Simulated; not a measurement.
**SiGeH₅ (doublet): wB97M-V, B2PLYP, RPA-PBE over a scan of the distance Ge1–H5 along a hydrogen transfer, cc-pVDZ**

Aim: run SiGeH₅ (doublet) with these functionals over a scan of the distance Ge1–H5 along a hydrogen transfer, and hold them against the top wave-function level at the same points.

The runs use an electronic-structure code, Gaussian basis; cc-pVDZ, all electrons in the functionals, frozen cores in the correlation of double hybrids and RPA.

To be run: wB97M-V, B2PLYP, RPA-PBE, at 1.534 Å; 1.649 Å; 1.880 Å; 2.110 Å; 2.340 Å.

## (1) What is computed

The geometry derives from fragments relaxed apart (PBE0/def2-TZVP) and kept rigid, so it is no stationary point. A hydrogen atom is moved between rigid fragments. No spin-orbit coupling is included. The filled d shell of Ge may be among the frozen orbitals whatever the setting's name suggests; the logs give the count.

7 atoms, charge 0, spin multiplicity 2.

Atoms are counted from 1 here; the program's logs count them from 0.

Bond lengths: Ge1–H2 1.534 Å, Ge1–H3 1.534 Å, Ge1–H4 1.534 Å, Ge1–H5 1.534 Å, Si6–H7 1.532 Å. Angles: H2–Ge1–H3 109.5°, H2–Ge1–H4 109.5°, H2–Ge1–H5 109.5°, H3–Ge1–H4 109.5°, H3–Ge1–H5 109.5°, H4–Ge1–H5 109.5°.

No dispersion term is added; wB97M-V holds VV10 nonlocal correlation.

The geometry shown and the zero of energy belong to the point 1.534 Å. The yardstick, UCCSDT(Q), and other wave-function levels (R restricted, U unrestricted, valence and pair active spaces) come from earlier runs.

## (2) wB97M-V, 1.534 Å

The input, in.yaml:

```yaml
crystal:
  periodic: [false, false, false]
  atoms:
    - {symbol: Ge, position_ang: [-1.043564, 0.014100, 0.000000]}
    - {symbol: H, position_ang: [-1.555014, 1.460699, 0.000001]}
    - {symbol: H, position_ang: [-1.555014, -0.709200, 1.252791]}
    - {symbol: H, position_ang: [-1.555014, -0.709199, -1.252792]}
    - {symbol: H, position_ang: [0.490785, 0.014100, 0.000000]}
    - {symbol: Si, position_ang: [2.736436, 0.014100, 0.000000]}
    - {symbol: H, position_ang: [3.132870, -1.465414, -0.000001]}
basis:
  gaussian: {orbitals: cc-pVDZ}
magnetization: {spin_polarized: true, initial_magnetization: 1}
hamiltonian: {xc: {name: wB97M-V}}
output: {forces: true, orbitals: {seedname: orbitals}}
```

Launch:

```console
$ dft run in.yaml --threads 1 --pin off --events-out ev --progress --plain --max-ram 2816MiB --backend cpu
```

What it wrote (excerpt; [...] marks lines left out):

```text
Functional definition: wB97M-V
  name "wB97M-V"
  cite "Mardirossian & Head-Gordon, J. Chem. Phys. 144, 214110 (2016) doi:10.1063/1.4952647"
  cite "Becke, J. Chem. Phys. 107, 8554 (1997) doi:10.1063/1.475007"
  cite "Vydrov & Van Voorhis, J. Chem. Phys. 133, 244103 (2010) doi:10.1063/1.3521275"
  # Of w^i u^j: cxij and so on, Table III.
[...]
  gx(w, u) = 1 - cx + cx01*u + cx10*w
  gss(w, u) = css00 + css04*u^4 + css10*w + css20*w^2 + css43*w^4*u^3
  gos(w, u) = cos00 + cos10*w + (cos20 + cos21*u)*w^2 + (cos60 + cos61*u)*w^6
[...]
      + integral(e_c_pw_mod_opposite_spin*gos(b97_w_opposite, b97_u_opposite)) + vv10(b, c)
726 factors; integrals over basis functions are off by at most 1.3e-3 eV
243 factors; integrals over basis functions are off by at most 1.2e-5 eV
[...]
mean field -64468.60690394 eV, -2369.1776053287 hartree, gradient 2.0e-5 eV, S^2 0.751562; 1 other end points of the search recorded, 0 dependent functions left out
[...]
reference -64468.60694720 eV, -2369.1776069182 hartree; 26, 25 occupied and 44, 45 virtual orbitals, 726 factors
Total energy: -64468.60694720 eV, -2369.1776069182 hartree
Atom 0 at    -1.043564     0.014100     0.000000 Å, force    -0.578185    -0.079647    -0.000000 eV/Å
Atom 1 at    -1.555014     1.460699     0.000001 Å, force     0.135955    -0.026060     0.000000 eV/Å
Atom 2 at    -1.555014    -0.709200     1.252791 Å, force     0.087370     0.012368    -0.022258 eV/Å
Atom 3 at    -1.555014    -0.709199    -1.252792 Å, force     0.087370     0.012368     0.022258 eV/Å
Atom 4 at     0.490785     0.014100     0.000000 Å, force     0.309855    -0.062764     0.000000 eV/Å
Atom 5 at     2.736436     0.014100     0.000000 Å, force     0.155589     0.356971    -0.000000 eV/Å
Atom 6 at     3.132870    -1.465414    -0.000001 Å, force    -0.197954    -0.213235     0.000000 eV/Å
Dipole moment:    -0.271227    -0.016565     0.000000 e Å
```

Wall time 13 s (1 thread of AMD EPYC 7R13, shared host); peak memory 0.37 GiB.

From the report: ⟨S²⟩ of the determinant 0.752 (pure doublet: 0.75).

## (3) wB97M-V, 1.649 Å

The input, in.yaml:

```yaml
crystal:
  periodic: [false, false, false]
  atoms:
    - {symbol: Ge, position_ang: [-1.044657, 0.014100, 0.000000]}
    - {symbol: H, position_ang: [-1.556107, 1.460699, 0.000001]}
    - {symbol: H, position_ang: [-1.556107, -0.709200, 1.252791]}
    - {symbol: H, position_ang: [-1.556107, -0.709199, -1.252792]}
    - {symbol: H, position_ang: [0.604343, 0.014100, 0.000000]}
    - {symbol: Si, position_ang: [2.735343, 0.014100, 0.000000]}
    - {symbol: H, position_ang: [3.131778, -1.465414, -0.000001]}
basis:
  gaussian: {orbitals: cc-pVDZ}
magnetization: {spin_polarized: true, initial_magnetization: 1}
hamiltonian: {xc: {name: wB97M-V}}
output: {orbitals: {seedname: orbitals}}
```

Same command.

What it wrote (excerpt; [...] marks lines left out):

```text
Functional definition: wB97M-V
  name "wB97M-V"
  cite "Mardirossian & Head-Gordon, J. Chem. Phys. 144, 214110 (2016) doi:10.1063/1.4952647"
  cite "Becke, J. Chem. Phys. 107, 8554 (1997) doi:10.1063/1.475007"
  cite "Vydrov & Van Voorhis, J. Chem. Phys. 133, 244103 (2010) doi:10.1063/1.3521275"
  # Of w^i u^j: cxij and so on, Table III.
[...]
  gx(w, u) = 1 - cx + cx01*u + cx10*w
  gss(w, u) = css00 + css04*u^4 + css10*w + css20*w^2 + css43*w^4*u^3
  gos(w, u) = cos00 + cos10*w + (cos20 + cos21*u)*w^2 + (cos60 + cos61*u)*w^6
[...]
      + integral(e_c_pw_mod_opposite_spin*gos(b97_w_opposite, b97_u_opposite)) + vv10(b, c)
726 factors; integrals over basis functions are off by at most 1.6e-3 eV
243 factors; integrals over basis functions are off by at most 1.2e-5 eV
[...]
mean field -64468.55179379 eV, -2369.1755800681 hartree, gradient 9.5e-6 eV, S^2 0.751736; 1 other end points of the search recorded, 0 dependent functions left out
reference -64468.55183702 eV, -2369.1755816567 hartree; 26, 25 occupied and 44, 45 virtual orbitals, 726 factors
Total energy: -64468.55183702 eV, -2369.1755816567 hartree
```

Wall time 12 s (1 thread of AMD EPYC 7R13, shared host); peak memory 0.37 GiB.

From the report: ⟨S²⟩ of the determinant 0.752 (pure doublet: 0.75).

From 1.534 Å: +0.055 eV.

## (4) wB97M-V, 1.880 Å

The input, in.yaml:

```yaml
crystal:
  periodic: [false, false, false]
  atoms:
    - {symbol: Ge, position_ang: [-1.046858, 0.014100, 0.000000]}
    - {symbol: H, position_ang: [-1.558308, 1.460699, 0.000001]}
    - {symbol: H, position_ang: [-1.558308, -0.709200, 1.252791]}
    - {symbol: H, position_ang: [-1.558308, -0.709199, -1.252792]}
    - {symbol: H, position_ang: [0.833142, 0.014100, 0.000000]}
    - {symbol: Si, position_ang: [2.733142, 0.014100, 0.000000]}
    - {symbol: H, position_ang: [3.129576, -1.465414, -0.000001]}
basis:
  gaussian: {orbitals: cc-pVDZ}
magnetization: {spin_polarized: true, initial_magnetization: 1}
hamiltonian: {xc: {name: wB97M-V}}
output: {orbitals: {seedname: orbitals}}
```

Launched as before.

What it wrote (excerpt; [...] marks lines left out):

```text
Functional definition: wB97M-V
  name "wB97M-V"
  cite "Mardirossian & Head-Gordon, J. Chem. Phys. 144, 214110 (2016) doi:10.1063/1.4952647"
  cite "Becke, J. Chem. Phys. 107, 8554 (1997) doi:10.1063/1.475007"
  cite "Vydrov & Van Voorhis, J. Chem. Phys. 133, 244103 (2010) doi:10.1063/1.3521275"
  # Of w^i u^j: cxij and so on, Table III.
[...]
  gx(w, u) = 1 - cx + cx01*u + cx10*w
  gss(w, u) = css00 + css04*u^4 + css10*w + css20*w^2 + css43*w^4*u^3
  gos(w, u) = cos00 + cos10*w + (cos20 + cos21*u)*w^2 + (cos60 + cos61*u)*w^6
[...]
      + integral(e_c_pw_mod_opposite_spin*gos(b97_w_opposite, b97_u_opposite)) + vv10(b, c)
728 factors; integrals over basis functions are off by at most 1.9e-3 eV
243 factors; integrals over basis functions are off by at most 1.1e-5 eV
[...]
mean field -64468.11825078 eV, -2369.1596476563 hartree, gradient 8.7e-6 eV, S^2 0.753758; 4 other end points of the search recorded, 0 dependent functions left out
reference -64468.11829398 eV, -2369.1596492436 hartree; 26, 25 occupied and 44, 45 virtual orbitals, 728 factors
Total energy: -64468.11829398 eV, -2369.1596492436 hartree
```

Wall time 28 s (1 thread of AMD EPYC 7R13, shared host); peak memory 0.38 GiB.

From the report: ⟨S²⟩ of the determinant 0.754 (pure doublet: 0.75).

From 1.534 Å: +0.489 eV.

## (5) wB97M-V, 2.110 Å

The input, in.yaml:

```yaml
crystal:
  periodic: [false, false, false]
  atoms:
    - {symbol: Ge, position_ang: [-1.049050, 0.014100, 0.000000]}
    - {symbol: H, position_ang: [-1.560500, 1.460699, 0.000001]}
    - {symbol: H, position_ang: [-1.560500, -0.709200, 1.252791]}
    - {symbol: H, position_ang: [-1.560500, -0.709199, -1.252792]}
    - {symbol: H, position_ang: [1.060950, 0.014100, 0.000000]}
    - {symbol: Si, position_ang: [2.730950, 0.014100, 0.000000]}
    - {symbol: H, position_ang: [3.127384, -1.465414, -0.000001]}
basis:
  gaussian: {orbitals: cc-pVDZ}
magnetization: {spin_polarized: true, initial_magnetization: 1}
hamiltonian: {xc: {name: wB97M-V}}
output: {forces: true, orbitals: {seedname: orbitals}}
```

The command is unchanged.

What it wrote (excerpt; [...] marks lines left out):

```text
Functional definition: wB97M-V
  name "wB97M-V"
  cite "Mardirossian & Head-Gordon, J. Chem. Phys. 144, 214110 (2016) doi:10.1063/1.4952647"
  cite "Becke, J. Chem. Phys. 107, 8554 (1997) doi:10.1063/1.475007"
  cite "Vydrov & Van Voorhis, J. Chem. Phys. 133, 244103 (2010) doi:10.1063/1.3521275"
  # Of w^i u^j: cxij and so on, Table III.
[...]
  gx(w, u) = 1 - cx + cx01*u + cx10*w
  gss(w, u) = css00 + css04*u^4 + css10*w + css20*w^2 + css43*w^4*u^3
  gos(w, u) = cos00 + cos10*w + (cos20 + cos21*u)*w^2 + (cos60 + cos61*u)*w^6
[...]
      + integral(e_c_pw_mod_opposite_spin*gos(b97_w_opposite, b97_u_opposite)) + vv10(b, c)
727 factors; integrals over basis functions are off by at most 1.5e-3 eV
244 factors; integrals over basis functions are off by at most 1.1e-5 eV
[...]
mean field -64467.85709821 eV, -2369.1500504761 hartree, gradient 1.3e-5 eV, S^2 0.756808; 2 other end points of the search recorded, 0 dependent functions left out
[...]
reference -64467.85714259 eV, -2369.1500521070 hartree; 26, 25 occupied and 44, 45 virtual orbitals, 727 factors
Total energy: -64467.85714259 eV, -2369.1500521070 hartree
Atom 0 at    -1.049050     0.014100     0.000000 Å, force     0.062520     0.009060    -0.000000 eV/Å
Atom 1 at    -1.560500     1.460699     0.000001 Å, force    -0.062964     0.124566     0.000000 eV/Å
Atom 2 at    -1.560500    -0.709200     1.252791 Å, force    -0.049430    -0.063292     0.101484 eV/Å
Atom 3 at    -1.560500    -0.709199    -1.252792 Å, force    -0.049430    -0.063292    -0.101484 eV/Å
Atom 4 at     1.060950     0.014100     0.000000 Å, force     0.459922    -0.503888     0.000000 eV/Å
Atom 5 at     2.730950     0.014100     0.000000 Å, force     0.158711     0.666185     0.000000 eV/Å
Atom 6 at     3.127384    -1.465414    -0.000001 Å, force    -0.519328    -0.169339    -0.000000 eV/Å
Dipole moment:     0.202907    -0.074918    -0.000000 e Å
```

Run time: 18 s. Hardware: 1 thread of AMD EPYC 7R13, shared host; peak memory 0.37 GiB.

From the report: ⟨S²⟩ of the determinant 0.757 (pure doublet: 0.75).

From 1.534 Å: +0.750 eV.

## (6) wB97M-V, 2.340 Å

The input, in.yaml:

```yaml
crystal:
  periodic: [false, false, false]
  atoms:
    - {symbol: Ge, position_ang: [-1.051242, 0.014100, 0.000000]}
    - {symbol: H, position_ang: [-1.562692, 1.460699, 0.000001]}
    - {symbol: H, position_ang: [-1.562692, -0.709200, 1.252791]}
    - {symbol: H, position_ang: [-1.562692, -0.709199, -1.252792]}
    - {symbol: H, position_ang: [1.288758, 0.014100, 0.000000]}
    - {symbol: Si, position_ang: [2.728758, 0.014100, 0.000000]}
    - {symbol: H, position_ang: [3.125192, -1.465414, -0.000001]}
basis:
  gaussian: {orbitals: cc-pVDZ}
magnetization: {spin_polarized: true, initial_magnetization: 1}
hamiltonian: {xc: {name: wB97M-V}}
output: {forces: true, orbitals: {seedname: orbitals}}
```

The command is unchanged.

What it wrote (excerpt; [...] marks lines left out):

```text
Functional definition: wB97M-V
  name "wB97M-V"
  cite "Mardirossian & Head-Gordon, J. Chem. Phys. 144, 214110 (2016) doi:10.1063/1.4952647"
  cite "Becke, J. Chem. Phys. 107, 8554 (1997) doi:10.1063/1.475007"
  cite "Vydrov & Van Voorhis, J. Chem. Phys. 133, 244103 (2010) doi:10.1063/1.3521275"
  # Of w^i u^j: cxij and so on, Table III.
[...]
  gx(w, u) = 1 - cx + cx01*u + cx10*w
  gss(w, u) = css00 + css04*u^4 + css10*w + css20*w^2 + css43*w^4*u^3
  gos(w, u) = cos00 + cos10*w + (cos20 + cos21*u)*w^2 + (cos60 + cos61*u)*w^6
[...]
      + integral(e_c_pw_mod_opposite_spin*gos(b97_w_opposite, b97_u_opposite)) + vv10(b, c)
726 factors; integrals over basis functions are off by at most 1.3e-3 eV
244 factors; integrals over basis functions are off by at most 1.0e-5 eV
[...]
mean field -64467.79257592 eV, -2369.1476793258 hartree, gradient 1.6e-5 eV, S^2 0.752316; 1 other end points of the search recorded, 0 dependent functions left out
[...]
reference -64467.79262033 eV, -2369.1476809579 hartree; 26, 25 occupied and 44, 45 virtual orbitals, 726 factors
Total energy: -64467.79262033 eV, -2369.1476809579 hartree
Atom 0 at    -1.051242     0.014100     0.000000 Å, force    -0.311935     0.005948    -0.000000 eV/Å
Atom 1 at    -1.562692     1.460699     0.000001 Å, force    -0.046180     0.138953    -0.000000 eV/Å
Atom 2 at    -1.562692    -0.709200     1.252791 Å, force    -0.034024    -0.070456     0.114315 eV/Å
Atom 3 at    -1.562692    -0.709199    -1.252792 Å, force    -0.034024    -0.070456    -0.114315 eV/Å
Atom 4 at     1.288758     0.014100     0.000000 Å, force    -1.763430    -0.648727    -0.000000 eV/Å
Atom 5 at     2.728758     0.014100     0.000000 Å, force     2.789726     0.770291     0.000000 eV/Å
Atom 6 at     3.125192    -1.465414    -0.000001 Å, force    -0.600132    -0.125553     0.000000 eV/Å
Dipole moment:     0.101800    -0.089357     0.000000 e Å
```

It took 15 s on 1 thread of AMD EPYC 7R13, shared host; peak memory 0.37 GiB.

From the report: ⟨S²⟩ of the determinant 0.752 (pure doublet: 0.75).

From 1.534 Å: +0.814 eV.

## (7) B2PLYP, 1.534 Å

The input, in.yaml:

```yaml
crystal:
  periodic: [false, false, false]
  atoms:
    - {symbol: Ge, position_ang: [-1.043564, 0.014100, 0.000000]}
    - {symbol: H, position_ang: [-1.555014, 1.460699, 0.000001]}
    - {symbol: H, position_ang: [-1.555014, -0.709200, 1.252791]}
    - {symbol: H, position_ang: [-1.555014, -0.709199, -1.252792]}
    - {symbol: H, position_ang: [0.490785, 0.014100, 0.000000]}
    - {symbol: Si, position_ang: [2.736436, 0.014100, 0.000000]}
    - {symbol: H, position_ang: [3.132870, -1.465414, -0.000001]}
basis:
  gaussian: {orbitals: cc-pVDZ}
magnetization: {spin_polarized: true, initial_magnetization: 1}
hamiltonian: {xc: {name: B2PLYP}}
correlation: {electrons: outside_noble_gas}
```

Same command.

What it wrote (excerpt; [...] marks lines left out):

```text
Functional definition: B2PLYP
  name "B2PLYP"
  cite "Grimme, J. Chem. Phys. 124, 034108 (2006) doi:10.1063/1.2148954"
  cite "Becke, Phys. Rev. A 38, 3098 (1988) doi:10.1103/PhysRevA.38.3098"
  cite "Lee, Yang & Parr, Phys. Rev. B 37, 785 (1988) doi:10.1103/PhysRevB.37.785"
[...]
726 factors; integrals over basis functions are off by at most 1.3e-3 eV
[...]
mean field -64456.15872189 eV, -2368.7201430761 hartree, gradient 5.9e-6 eV, S^2 0.758188; 4 other end points of the search recorded, 0 dependent functions left out
19 core orbitals not correlated: weight in the atoms' cores, before any rotation towards them, 0.999 or more for the frozen orbitals, at most 0.001 for the correlated occupied ones
reference -64456.15889214 eV, -2368.7201493325 hartree; 7, 6 occupied and 44, 45 virtual orbitals, 726 factors
second order -6.25750934 eV of doubles, -0.00000000 eV of singles
Total energy: -64457.84841966 eV, -2368.7822383238 hartree
```

Run time: 4.5 s. Hardware: 1 thread of AMD EPYC 7R13, shared host.

From the report: ⟨S²⟩ of the determinant 0.758 (pure doublet: 0.75).

## (8) B2PLYP, 1.649 Å

The input, in.yaml:

```yaml
crystal:
  periodic: [false, false, false]
  atoms:
    - {symbol: Ge, position_ang: [-1.044657, 0.014100, 0.000000]}
    - {symbol: H, position_ang: [-1.556107, 1.460699, 0.000001]}
    - {symbol: H, position_ang: [-1.556107, -0.709200, 1.252791]}
    - {symbol: H, position_ang: [-1.556107, -0.709199, -1.252792]}
    - {symbol: H, position_ang: [0.604343, 0.014100, 0.000000]}
    - {symbol: Si, position_ang: [2.735343, 0.014100, 0.000000]}
    - {symbol: H, position_ang: [3.131778, -1.465414, -0.000001]}
basis:
  gaussian: {orbitals: cc-pVDZ}
magnetization: {spin_polarized: true, initial_magnetization: 1}
hamiltonian: {xc: {name: B2PLYP}}
correlation: {electrons: outside_noble_gas}
```

The command is unchanged.

What it wrote (excerpt; [...] marks lines left out):

```text
Functional definition: B2PLYP
  name "B2PLYP"
  cite "Grimme, J. Chem. Phys. 124, 034108 (2006) doi:10.1063/1.2148954"
  cite "Becke, Phys. Rev. A 38, 3098 (1988) doi:10.1103/PhysRevA.38.3098"
  cite "Lee, Yang & Parr, Phys. Rev. B 37, 785 (1988) doi:10.1103/PhysRevB.37.785"
[...]
726 factors; integrals over basis functions are off by at most 1.6e-3 eV
[...]
mean field -64456.10132712 eV, -2368.7180338571 hartree, gradient 5.4e-6 eV, S^2 0.758155; 4 other end points of the search recorded, 0 dependent functions left out
19 core orbitals not correlated: weight in the atoms' cores, before any rotation towards them, 0.999 or more for the frozen orbitals, at most 0.001 for the correlated occupied ones
reference -64456.10149704 eV, -2368.7180401014 hartree; 7, 6 occupied and 44, 45 virtual orbitals, 726 factors
second order -6.32648604 eV of doubles, -0.00000000 eV of singles
Total energy: -64457.80964827 eV, -2368.7808135014 hartree
```

Wall time 4.7 s (1 thread of AMD EPYC 7R13, shared host).

From the report: ⟨S²⟩ of the determinant 0.758 (pure doublet: 0.75).

From 1.534 Å: +0.039 eV.

## (9) B2PLYP, 1.880 Å

The input, in.yaml:

```yaml
crystal:
  periodic: [false, false, false]
  atoms:
    - {symbol: Ge, position_ang: [-1.046858, 0.014100, 0.000000]}
    - {symbol: H, position_ang: [-1.558308, 1.460699, 0.000001]}
    - {symbol: H, position_ang: [-1.558308, -0.709200, 1.252791]}
    - {symbol: H, position_ang: [-1.558308, -0.709199, -1.252792]}
    - {symbol: H, position_ang: [0.833142, 0.014100, 0.000000]}
    - {symbol: Si, position_ang: [2.733142, 0.014100, 0.000000]}
    - {symbol: H, position_ang: [3.129576, -1.465414, -0.000001]}
basis:
  gaussian: {orbitals: cc-pVDZ}
magnetization: {spin_polarized: true, initial_magnetization: 1}
hamiltonian: {xc: {name: B2PLYP}}
correlation: {electrons: outside_noble_gas}
```

Same command.

What it wrote (excerpt; [...] marks lines left out):

```text
Functional definition: B2PLYP
  name "B2PLYP"
  cite "Grimme, J. Chem. Phys. 124, 034108 (2006) doi:10.1063/1.2148954"
  cite "Becke, Phys. Rev. A 38, 3098 (1988) doi:10.1103/PhysRevA.38.3098"
  cite "Lee, Yang & Parr, Phys. Rev. B 37, 785 (1988) doi:10.1103/PhysRevB.37.785"
[...]
728 factors; integrals over basis functions are off by at most 1.9e-3 eV
[...]
mean field -64455.66676027 eV, -2368.7020638200 hartree, gradient 1.9e-6 eV, S^2 0.759663; 5 other end points of the search recorded, 0 dependent functions left out
19 core orbitals not correlated: weight in the atoms' cores, before any rotation towards them, 0.999 or more for the frozen orbitals, at most 0.001 for the correlated occupied ones
reference -64455.66692942 eV, -2368.7020700360 hartree; 7, 6 occupied and 44, 45 virtual orbitals, 728 factors
second order -6.53298824 eV of doubles, -0.00000000 eV of singles
Total energy: -64457.43083625 eV, -2368.7668924162 hartree
```

Wall time 8 s (1 thread of AMD EPYC 7R13, shared host); peak memory 0.25 GiB.

From the report: ⟨S²⟩ of the determinant 0.760 (pure doublet: 0.75).

From 1.534 Å: +0.418 eV.

## (10) B2PLYP, 2.110 Å

The input, in.yaml:

```yaml
crystal:
  periodic: [false, false, false]
  atoms:
    - {symbol: Ge, position_ang: [-1.049050, 0.014100, 0.000000]}
    - {symbol: H, position_ang: [-1.560500, 1.460699, 0.000001]}
    - {symbol: H, position_ang: [-1.560500, -0.709200, 1.252791]}
    - {symbol: H, position_ang: [-1.560500, -0.709199, -1.252792]}
    - {symbol: H, position_ang: [1.060950, 0.014100, 0.000000]}
    - {symbol: Si, position_ang: [2.730950, 0.014100, 0.000000]}
    - {symbol: H, position_ang: [3.127384, -1.465414, -0.000001]}
basis:
  gaussian: {orbitals: cc-pVDZ}
magnetization: {spin_polarized: true, initial_magnetization: 1}
hamiltonian: {xc: {name: B2PLYP}}
correlation: {electrons: outside_noble_gas}
```

Launched as before.

What it wrote (excerpt; [...] marks lines left out):

```text
Functional definition: B2PLYP
  name "B2PLYP"
  cite "Grimme, J. Chem. Phys. 124, 034108 (2006) doi:10.1063/1.2148954"
  cite "Becke, Phys. Rev. A 38, 3098 (1988) doi:10.1103/PhysRevA.38.3098"
  cite "Lee, Yang & Parr, Phys. Rev. B 37, 785 (1988) doi:10.1103/PhysRevB.37.785"
[...]
727 factors; integrals over basis functions are off by at most 1.5e-3 eV
[...]
mean field -64455.30684301 eV, -2368.6888371044 hartree, gradient 6.2e-6 eV, S^2 0.969719; 6 other end points of the search recorded, 0 dependent functions left out
19 core orbitals not correlated: weight in the atoms' cores, before any rotation towards them, 0.999 or more for the frozen orbitals, at most 0.001 for the correlated occupied ones
reference -64455.30701757 eV, -2368.6888435196 hartree; 7, 6 occupied and 44, 45 virtual orbitals, 727 factors
second order -6.33417021 eV of doubles, -0.00000000 eV of singles
Total energy: -64457.01724353 eV, -2368.7516931642 hartree
```

It took 9 s on 1 thread of AMD EPYC 7R13, shared host; peak memory 0.25 GiB.

From the report: ⟨S²⟩ of the determinant 0.970 (pure doublet: 0.75).

From 1.534 Å: +0.831 eV.

(Part 1 of 2 ends here.)
